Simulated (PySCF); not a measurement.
# Accurate constants of PbS, step by step

What constants does extrapolated CCSD(T) give for PbS, and what does each step add?

The runs use PySCF 2.14.0; CCSD(T) on RHF, scalar-relativistic core potentials.

## (1) Set-up

| Property | Result |
| --- | --- |
| molecule | PbS |
| state | singlet, unpaired electrons none |
| smaller basis | Pb cc-pwCVDZ-PP with ECP60, S aug-cc-pV(D+d)Z |
| larger basis | Pb cc-pwCVTZ-PP with ECP60, S aug-cc-pV(T+d)Z |
| frozen core orbitals | 9 |
| extrapolation | correlation as n⁻³ (n = 2, 3), Hartree–Fock as (n+1)·exp(−9√n) |
| corrections | core–valence correlation |
| distances (Å) | 2.0236, 2.1156, 2.2076, 2.2996, 2.3916, 2.5065, 2.6215 |
| masses (u) | 207.9766, 31.9721 |
| dissociation limit | Pb + S |

Command:

```sh
$ OMP_NUM_THREADS=4 python comp.py task.json out
```

## (2) The runs

Before running it: what results should come out? Wanted: for each run, Re; ωe; ωexe; αe; De.

The runs gave:

| level | Re (Å) | ωe (cm⁻¹) | ωexe (cm⁻¹) | αe (cm⁻¹) | De (eV) |
| --- | --- | --- | --- | --- | --- |
| CCSD(T), smaller basis | 2.3256 | 414.8 | 1.11 | 0.000409 | 4.251 |
| CCSD(T), larger basis | 2.3017 | 431.9 | 1.10 | 0.000397 | 4.552 |
| HF/CBS | 2.2646 | 481.9 | 0.939 | 0.000338 | 2.148 |
| MP2/CBS | 2.2817 | 448.7 | 0.880 | 0.000367 | 4.919 |
| CCSD/CBS | 2.2769 | 459.8 | 0.962 | 0.000358 | 4.266 |
| CCSD(T)/CBS | 2.2955 | 436.8 | 1.09 | 0.000392 | 4.672 |
| CCSD(T)/CBS+CV | 2.2934 | 437.4 | 1.09 | 0.000393 | 4.686 |

Differences from the measured constants:

| level | Re (mÅ) | ωe (%) |
| --- | --- | --- |
| CCSD(T), smaller basis | +39 | -3.4 |
| CCSD(T), larger basis | +15 | +0.6 |
| HF/CBS | -22 | +12.2 |
| MP2/CBS | -5 | +4.5 |
| CCSD/CBS | -10 | +7.1 |
| CCSD(T)/CBS | +9 | +1.7 |
| CCSD(T)/CBS+CV | +7 | +1.9 |

What this shows: The last step gives Re = 2.2934 Å, ωe = 437.4 cm⁻¹ and De = 4.686 eV; the smaller basis alone is off from it by +32.2 mÅ and -0.44 eV. Near the minimum the mean field binds by 2.13 eV and correlation adds 2.54 eV of binding. Measured (Huber and Herzberg, Constants of Diatomic Molecules, 1979): Re = 2.286863 Å, ωe = 429.4 cm⁻¹, so the last step misses by +6.6 mÅ and +8.0 cm⁻¹. T1 is 0.027, large enough to doubt a single reference. Spin–orbit coupling and excitations beyond (T) are left out.

**Sources of the measured values.**

From Huber and Herzberg, Constants of Diatomic Molecules, 1979, for the gas: bond length Re 2.28686 Å; harmonic wavenumber ωe 429.4 cm⁻¹.
